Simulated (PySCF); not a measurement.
# C9H12O: NMR shifts

What NMR shifts should C9H12O (`CCCOc1ccccc1`) show?

Computed with PySCF 2.14.0, with density-fitted response routines of our own, on a single molecule in the gas phase. Atoms are numbered from 0 throughout.

**1. The starting structure**

22 atoms, charge 0, multiplicity 1; geometry from: GFN2-xTB.

Bonds of the start (Å): C0–C1 1.52, C1–C2 1.53, C2–O3 1.41, O3–C4 1.36, C4–C5 1.40, C5–C6 1.38, C6–C7 1.39, C7–C8 1.38, C8–C9 1.39, C9–C4 1.39, C0–H10 1.09, C0–H11 1.09, C0–H12 1.09, C1–H13 1.09, C1–H14 1.09, C2–H15 1.10, C2–H16 1.10, C5–H17 1.08, C6–H18 1.08, C7–H19 1.08, C8–H20 1.08, C9–H21 1.08.

**2. Nuclear shieldings: PBE0/pcSseg-1**

The job: settings as JSON, then the geometry in Å.

```
{"job": {"kind": "nmr", "xc": "PBE0", "basis": "pcSseg-1"}, "charge": 0, "multiplicity": 1}
C      3.758062    -0.340419    -0.940477
C      2.706514     0.045453     0.090731
C      1.297077    -0.123005    -0.467111
O      0.380822     0.250505     0.540703
C     -0.952524     0.184232     0.275112
C     -1.800035     0.568713     1.316289
C     -3.168434     0.538480     1.149959
C     -3.718830     0.125993    -0.054147
C     -2.882983    -0.255473    -1.086028
C     -1.506125    -0.229623    -0.931569
H      3.636551    -1.378570    -1.241669
H      4.755935    -0.217864    -0.528326
H      3.673170     0.284898    -1.826507
H      2.805806    -0.576905     0.981241
H      2.839623     1.084923     0.393744
H      1.167413     0.513032    -1.354880
H      1.134783    -1.170242    -0.760837
H     -1.356329     0.886781     2.246685
H     -3.812169     0.837898     1.963956
H     -4.790076     0.102573    -0.184485
H     -3.299498    -0.579344    -2.028976
H     -0.879164    -0.532652    -1.755631
```

With the program's defaults for keys left out, this is: GIAO PBE0/pcSseg-1 NMR shielding, non-relativistic, gas phase.

What will the session give for the following? 13C shifts against TMS (PBE0/pcSseg-1, means over atoms taken as alike); 1H shifts against TMS (PBE0/pcSseg-1, means over atoms taken as alike); 17O shifts against H2O (PBE0/pcSseg-1). Wanted: 13C shifts against TMS; 1H shifts against TMS; 17O shifts against H2O.

As calculated:

| quantity | value |
| --- | --- |
| 13C shifts against TMS (PBE0/pcSseg-1, means over atoms taken as alike) | 166.1, 134.9, 125.1, 118.3, 72.3, 27.4, 11.4 ppm |
| 1H shifts against TMS (PBE0/pcSseg-1, means over atoms taken as alike) | 7.59, 7.17, 7.05, 3.79, 1.98, 1.06 ppm |
| 17O shifts against H2O (PBE0/pcSseg-1) | 130.9 ppm |
| measured, and computed on the same scale | C2 δ 69.4, 72.3; C1 δ 22.8, 27.4; C0 δ 10.6, 11.4; H15 δ 3.86, 3.79; H13 δ 1.70, 1.98; H10 δ 1.05, 1.06 ppm |

In words: Against the measured 13C shifts the unscaled results are off by 2.8 ppm on average (signed mean +2.8, 3 signals). 3 measured 1H shifts can be compared: mean absolute error 0.12 ppm, mean signed error +0.07 ppm. Vibration, temperature and solvent are missing from the calculation, and it holds one conformer, so part of the miss against the measured shifts is not the functional's. NICS(1)zz of -28 ppm above the planar ring from C4 marks a diatropic (aromatic) ring current.

**Sources of the measured values.**

From Pretsch, Buehlmann, Badertscher, Structure Determination of Organic Compounds, 4th ed. (2009), for a solution: 13C shift of C2 against TMS 69.4 ppm; 13C shift of C1 against TMS 22.8 ppm; 13C shift of C0 against TMS 10.6 ppm; 1H shift of H15, H16 against TMS 3.86 ppm; 1H shift of H13, H14 against TMS 1.7 ppm; 1H shift of H10, H11, H12 against TMS 1.05 ppm.

The PBE0/pcSseg-1 NMR shielding run behind this (22 atoms in its input) took 53 s of wall time on one thread (processor not recorded).
